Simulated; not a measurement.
The system is CoIr.

```
Ir Co
1.0
     2.67464    0.00000    0.00000
    -1.33732    2.31631    0.00000
     0.00000    0.00000    4.10252
Ir Co
1 1
Direct
  0.66667 0.33333 0.50000
  0.00000 0.00000 0.00000
```

The cell comes from a database or a generator and needn't be the stable form of this composition.

Alike in all runs: program unnamed; functional PBE; potentials or basis built-in PAW; cutoff 420 eV (not typed: the program's choice for these potentials); k mesh 10 × 10 × 6; occupations fermi-dirac, width 0.05 eV.

Starts and where they ended:

| start | free energy over the lowest (meV/atom) | net moment (μB) | site or absolute moments (μB) | gap |
| --- | --- | --- | --- | --- |
| collinear spin, ferromagnetic start of up to 3 μB; fixed moment 3.9 | 505.9 | 3.90 | Ir +1.34; Co +2.39 | - |
| collinear spin, ferromagnetic start of up to 4 μB; fixed moment 5.2 | 1736.6 | 5.20 | Ir +1.93; Co +2.79 | - |
| collinear spin, ferromagnetic start of up to 1.54 μB; fixed moment 2 | 0.0 | 2.00 | Ir +0.34; Co +1.71 | - |
| collinear spin, ferromagnetic start of up to 1 μB; fixed moment 1.3 | 5.1 | 1.30 | Ir +0.12; Co +1.23 | - |
| collinear spin, ferromagnetic start of up to 0.54 μB; fixed moment 0.7 | 25.9 | 0.70 | Ir -0.00; Co +0.75 | - |
| collinear spin, program default start; fixed moment 0 | 50.0 | 0.00 | - | - |
| collinear spin, ferromagnetic start of up to 2.46 μB; fixed moment 3.2 | 169.7 | 3.20 | Ir +0.94; Co +2.21 | - |
| collinear spin, ferromagnetic start of up to 2 μB; fixed moment 2.6 | 29.0 | 2.60 | Ir +0.62; Co +2.01 | - |

All polarised runs hold their moment fixed, so the table maps the energy against it. A still lower state may exist.

Caveats: the total moment is fixed, so each spin has its own Fermi level.

Time and hardware: 8 timed runs behind this (PBE single point; inputs of 2 atoms) took 2 to 5.5 s of wall time each (median 4.6 s), on 2 threads of Arm Neoverse V2. Launch command: `dft run input.yaml --threads 2 --pin off --max-ram 5632MiB --backend cpu --events-out ev --progress --plain --runs-dir out`. The hosts were shared with other jobs. The program was a development build.
